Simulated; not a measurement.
# CH5AlOSi: one molecule under many settings

How do the results and run time of CH5AlOSi respond when the settings are drawn wide?

Computed with an electronic-structure code, Gaussian basis. Level: the settings change from run to run.

## Step 1: The molecule

An earlier PBE0-D4 in a triple-zeta def2 set relaxation fixed the geometry.

SMILES `O[SiH]1[CH2][AlH]1`, 9 atoms, charge 0, spin multiplicity 1.

Atoms are counted from 1 here; the program's logs count them from 0.

Bond lengths: O1–Si2 1.653 Å, O1–H5 0.958 Å, Si2–C3 1.873 Å, Si2–Al4 2.332 Å, Si2–H6 1.493 Å, C3–Al4 1.971 Å, C3–H7 1.088 Å, C3–H8 1.106 Å, Al4–H9 1.585 Å. Angles: Si2–O1–H5 117.0°, O1–Si2–C3 117.2°, O1–Si2–Al4 134.1°, O1–Si2–H6 110.9°, C3–Si2–Al4 54.6°, C3–Si2–H6 110.3°, Al4–Si2–H6 113.8°, Si2–C3–Al4 74.7°, Si2–C3–H7 123.8°, Si2–C3–H8 109.5°, Al4–C3–H7 137.5°, Al4–C3–H8 97.0°, H7–C3–H8 108.8°, Si2–Al4–C3 50.7°, Si2–Al4–H9 171.6°, C3–Al4–H9 137.6°.

## Step 2: CAM-B3LYP/ANO-RCC-VTZP

Set apart from the defaults: D3(BJ) dispersion.

in.yaml reads:

```yaml
crystal:
  periodic: [false, false, false]
  atoms:
    - {symbol: O, position_ang: [-0.295680, 0.694420, -2.040651]}
    - {symbol: Si, position_ang: [0.085057, 0.739541, -0.432910]}
    - {symbol: C, position_ang: [0.687407, -0.851047, 0.350464]}
    - {symbol: Al, position_ang: [-0.816351, -0.252362, 1.475525]}
    - {symbol: H, position_ang: [-0.927785, 1.341757, -2.356924]}
    - {symbol: H, position_ang: [1.036194, 1.852269, -0.141540]}
    - {symbol: H, position_ang: [1.738241, -1.101584, 0.482706]}
    - {symbol: H, position_ang: [0.171301, -1.710704, -0.117146]}
    - {symbol: H, position_ang: [-1.589885, -0.758688, 2.763476]}
basis:
  gaussian: {orbitals: ANO-RCC-VTZP}
hamiltonian: {xc: {name: CAM-B3LYP}, dispersion: d3bj}
```

Run with:

```sh
$ dft run in.yaml --threads 2 --pin off --events-out ev --progress --plain --max-ram 4352MiB
```

Standard output:

```text
Functional definition: CAM-B3LYP
  name "CAM-B3LYP"
  cite "Yanai, Tew & Handy, Chem. Phys. Lett. 393, 51 (2004) doi:10.1016/j.cplett.2004.06.011"
  cite "Iikura, Tsuneda, Yanai & Hirao, J. Chem. Phys. 115, 3540 (2001) doi:10.1063/1.1383587"
  cite "Becke, Phys. Rev. A 38, 3098 (1988) doi:10.1103/PhysRevA.38.3098"
  cite "Lee, Yang & Parr, Phys. Rev. B 37, 785 (1988) doi:10.1103/PhysRevB.37.785"
  cite "Vosko, Wilk & Nusair, Can. J. Phys. 58, 1200 (1980) doi:10.1139/p80-159"
  parameter alpha = 0.19
  parameter beta = 0.46
  parameter omega = 0.33/bohr
  parameter ac = 0.81
  # Exact exchange under (alpha + beta erf(omega r))/r, Becke's under what is left of 1/r.
  exchange = (1 - alpha - beta)*b88_x + beta*b88_x_sr(omega) + alpha*exact_x + beta*exact_x_lr(omega)
  correlation = (1 - ac)*vwn5_c + ac*lyp_c
1454 factors; their error is unknown
441 factors; integrals over basis functions are off by at most 1.2e-5 eV
mean field evaluation 1: about -17660.5875 eV, gradient 7.3e1 eV
mean field evaluation 2: about -17651.5431 eV, gradient 9.6e1 eV
mean field evaluation 4: about -17670.9790 eV, gradient 6.1e0 eV
mean field evaluation 8: about -17671.0564 eV, gradient 4.8e-2 eV
mean field evaluation 16: about -17671.1036 eV, gradient 9.5e-5 eV
mean field -17671.10363502 eV, -649.4010806828 hartree, gradient 3.2e-5 eV, S^2 0.000000; 0 other end points of the search recorded, 0 dependent functions left out
reference -17671.10379849 eV, -649.4010866901 hartree; 23, 23 occupied and 175, 175 virtual orbitals, 1454 factors
Total energy: -17671.25960700 eV, -649.4068125474 hartree
Relativity: scalar
```

Run time: 8 s. Hardware: 2 threads of Intel Xeon Platinum 8488C, shared host; peak memory 0.54 GiB.

## Step 3: PBE0-DH/STO-3G

This run has charge +1, multiplicity 2, atoms shaken by 0.15 Å.

in.yaml reads:

```yaml
crystal:
  periodic: [false, false, false]
  atoms:
    - {symbol: O, position_ang: [-0.393462, 0.929366, -1.950562]}
    - {symbol: Si, position_ang: [0.158565, 0.789799, -0.355125]}
    - {symbol: C, position_ang: [0.808020, -0.801569, 0.621861]}
    - {symbol: Al, position_ang: [-0.993692, -0.113124, 1.543733]}
    - {symbol: H, position_ang: [-0.962520, 1.495708, -2.381735]}
    - {symbol: H, position_ang: [1.235402, 2.030564, -0.000629]}
    - {symbol: H, position_ang: [1.823711, -0.740445, 0.271081]}
    - {symbol: H, position_ang: [0.308894, -1.980252, 0.145195]}
    - {symbol: H, position_ang: [-1.348088, -0.768972, 2.777375]}
basis:
  gaussian: {orbitals: STO-3G}
total_charge: 1
magnetization: {spin_polarized: true, initial_magnetization: 1}
hamiltonian: {xc: {name: PBE0-DH}}
output: {forces: true}
```

Same command.

Standard output (excerpt; [...] marks lines left out):

```text
Functional definition: PBE0-DH
  name "PBE0-DH"
  cite "Brémond & Adamo, J. Chem. Phys. 135, 024106 (2011) doi:10.1063/1.3604569"
  cite "Perdew, Burke & Ernzerhof, Phys. Rev. Lett. 77, 3865 (1996) doi:10.1103/PhysRevLett.77.3865"
[...]
398 factors; integrals over basis functions are off by at most 6.7e-5 eV
[...]
mean field -17404.74080619 eV, -639.6124272703 hartree, gradient 5.5e-6 eV, S^2 0.767648; 4 other end points of the search recorded, 0 dependent functions left out
12 core orbitals not correlated: weight in the atoms' cores, before any rotation towards them, 0.999 or more for the frozen orbitals, at most 0.000 for the correlated occupied ones
reference -17404.74081879 eV, -639.6124277334 hartree; 11, 10 occupied and 10, 11 virtual orbitals, 398 factors
second order -6.96211753 eV of doubles, -0.00000000 eV of singles
[...]
Total energy: -17405.61108348 eV, -639.6444093709 hartree
Atom 0 at    -0.393462     0.929366    -1.950562 Å, force     4.613801    -5.450343     4.468291 eV/Å
Atom 1 at     0.158565     0.789799    -0.355125 Å, force     2.315387     1.831392    -1.224402 eV/Å
Atom 2 at     0.808020    -0.801569     0.621861 Å, force    -6.172184    -2.487382    -3.880922 eV/Å
Atom 3 at    -0.993692    -0.113124     1.543733 Å, force     3.784098    -0.466150    -0.832389 eV/Å
Atom 4 at    -0.962520     1.495708    -2.381735 Å, force    -3.962038     4.640114    -2.242187 eV/Å
Atom 5 at     1.235402     2.030564    -0.000629 Å, force    -2.855166    -2.673468    -0.660690 eV/Å
Atom 6 at     1.823711    -0.740445     0.271081 Å, force     1.589623    -0.124911     1.612703 eV/Å
Atom 7 at     0.308894    -1.980252     0.145195 Å, force     1.819628     5.123387     1.729656 eV/Å
Atom 8 at    -1.348088    -0.768972     2.777375 Å, force    -1.133149    -0.392639     1.029941 eV/Å
Dipole moment:    -0.756161     0.351031     0.241714 e Å
```

It took 3.5 s on 2 threads of Intel Xeon Platinum 8488C, shared host.

Largest force 8.424 eV/Å, ⟨S²⟩ 0.768.

## Step 4: PBE0/aug-pcseg-2

This run has charge +1, multiplicity 2, coordinates scaled by 1.05, relativity set to none.

in.yaml reads:

```yaml
crystal:
  periodic: [false, false, false]
  atoms:
    - {symbol: O, position_ang: [-0.310464, 0.729141, -2.142684]}
    - {symbol: Si, position_ang: [0.089310, 0.776518, -0.454556]}
    - {symbol: C, position_ang: [0.721777, -0.893599, 0.367988]}
    - {symbol: Al, position_ang: [-0.857168, -0.264981, 1.549301]}
    - {symbol: H, position_ang: [-0.974174, 1.408845, -2.474770]}
    - {symbol: H, position_ang: [1.088004, 1.944882, -0.148617]}
    - {symbol: H, position_ang: [1.825153, -1.156663, 0.506841]}
    - {symbol: H, position_ang: [0.179866, -1.796239, -0.123003]}
    - {symbol: H, position_ang: [-1.669379, -0.796623, 2.901649]}
basis:
  gaussian: {orbitals: aug-pcseg-2}
total_charge: 1
magnetization: {spin_polarized: true, initial_magnetization: 1}
hamiltonian: {xc: {name: PBE0}, pseudopotentials: {relativity: none}}
```

The command is unchanged.

Standard output:

```text
Functional definition: PBE0
  name "PBE0"
  cite "Adamo & Barone, J. Chem. Phys. 110, 6158 (1999) doi:10.1063/1.478522"
  cite "Perdew, Burke & Ernzerhof, Phys. Rev. Lett. 77, 3865 (1996) doi:10.1103/PhysRevLett.77.3865"
  parent pbe
  parameter a = 0.25
  parameter kappa = 0.804
  parameter beta = 0.06672455060314922
  exchange = (1 - a)*pbe_x(kappa = kappa, mu = beta*pi^2/3) + a*exact_x
  correlation = pbe_c(beta = beta)
1386 factors; their error is unknown
mean field evaluation 1: about -17599.8551 eV, gradient 7.5e1 eV
mean field evaluation 2: about -17417.2833 eV, gradient 1.6e2 eV
mean field evaluation 4: about -17620.6539 eV, gradient 2.2e1 eV
mean field evaluation 8: about -17623.3315 eV, gradient 2.6e-1 eV
mean field evaluation 16: about -17623.3960 eV, gradient 2.2e-3 eV
mean field -17623.39602410 eV, -647.6478583186 hartree, gradient 7.7e-5 eV, S^2 0.754829; 2 other end points of the search recorded, 0 dependent functions left out
reference -17623.39607311 eV, -647.6478601199 hartree; 23, 22 occupied and 284, 285 virtual orbitals, 1386 factors
Total energy: -17623.39607311 eV, -647.6478601199 hartree
```

Wall time 17 s (2 threads of Intel Xeon Platinum 8488C, shared host); peak memory 1.1 GiB.

⟨S²⟩ 0.755.

## Step 5: wPBEh/def2-SVPD

Set apart from the defaults: high accuracy, the search for lower states set to light.

in.yaml reads:

```yaml
crystal:
  periodic: [false, false, false]
  atoms:
    - {symbol: O, position_ang: [-0.295680, 0.694420, -2.040651]}
    - {symbol: Si, position_ang: [0.085057, 0.739541, -0.432910]}
    - {symbol: C, position_ang: [0.687407, -0.851047, 0.350464]}
    - {symbol: Al, position_ang: [-0.816351, -0.252362, 1.475525]}
    - {symbol: H, position_ang: [-0.927785, 1.341757, -2.356924]}
    - {symbol: H, position_ang: [1.036194, 1.852269, -0.141540]}
    - {symbol: H, position_ang: [1.738241, -1.101584, 0.482706]}
    - {symbol: H, position_ang: [0.171301, -1.710704, -0.117146]}
    - {symbol: H, position_ang: [-1.589885, -0.758688, 2.763476]}
basis:
  gaussian: {orbitals: def2-SVPD}
hamiltonian: {xc: {name: wPBEh}}
accuracy: high
scf: {lower_state_search: light}
output: {forces: true}
```

Launched as before.

Standard output (excerpt; [...] marks lines left out):

```text
Functional definition: wPBEh
  name "wPBEh"
  cite "Heyd, Scuseria & Ernzerhof, J. Chem. Phys. 118, 8207 (2003) doi:10.1063/1.1564060"
  cite "Krukau, Vydrov, Izmaylov & Scuseria, J. Chem. Phys. 125, 224106 (2006) doi:10.1063/1.2404663"
  cite "Heyd & Scuseria, J. Chem. Phys. 120, 7274 (2004) doi:10.1063/1.1668634"
  cite "Ernzerhof & Perdew, J. Chem. Phys. 109, 3313 (1998) doi:10.1063/1.476928"
  cite "Perdew, Burke & Ernzerhof, Phys. Rev. Lett. 77, 3865 (1996) doi:10.1103/PhysRevLett.77.3865"
  parent pbe
[...]
2542 factors; integrals over basis functions are off by at most 3.5e-9 eV
162 factors; integrals over basis functions are off by at most 1.0e-9 eV
[...]
mean field -17624.00284359 eV, -647.6701585239 hartree, gradient 3.8e-8 eV, S^2 0.000000; 0 other end points of the search recorded, 0 dependent functions left out
[...]
reference -17624.00284873 eV, -647.6701587127 hartree; 23, 23 occupied and 108, 108 virtual orbitals, 2542 factors
Total energy: -17624.00284873 eV, -647.6701587127 hartree
Atom 0 at    -0.295680     0.694420    -2.040651 Å, force    -0.190773    -0.014420    -0.806307 eV/Å
Atom 1 at     0.085057     0.739541    -0.432910 Å, force     0.123002     0.122906     0.731287 eV/Å
Atom 2 at     0.687407    -0.851047     0.350464 Å, force    -0.040105     0.024987     0.079771 eV/Å
Atom 3 at    -0.816351    -0.252362     1.475525 Å, force    -0.092619    -0.004864     0.127834 eV/Å
Atom 4 at    -0.927785     1.341757    -2.356924 Å, force    -0.050204     0.035423    -0.105042 eV/Å
Atom 5 at     1.036194     1.852269    -0.141540 Å, force     0.068781     0.088663     0.014437 eV/Å
Atom 6 at     1.738241    -1.101584     0.482706 Å, force     0.299794    -0.074343     0.041333 eV/Å
Atom 7 at     0.171301    -1.710704    -0.117146 Å, force    -0.103715    -0.179001    -0.088661 eV/Å
Atom 8 at    -1.589885    -0.758688     2.763476 Å, force    -0.014160     0.000649     0.005349 eV/Å
Dipole moment:    -0.201327     0.072575     0.148190 e Å
```

Wall time 10 s (2 threads of Intel Xeon Platinum 8488C, shared host); peak memory 0.59 GiB.

Largest force 0.829 eV/Å, dipole 1.25 D.

(Part 1 of 2 ends here.)
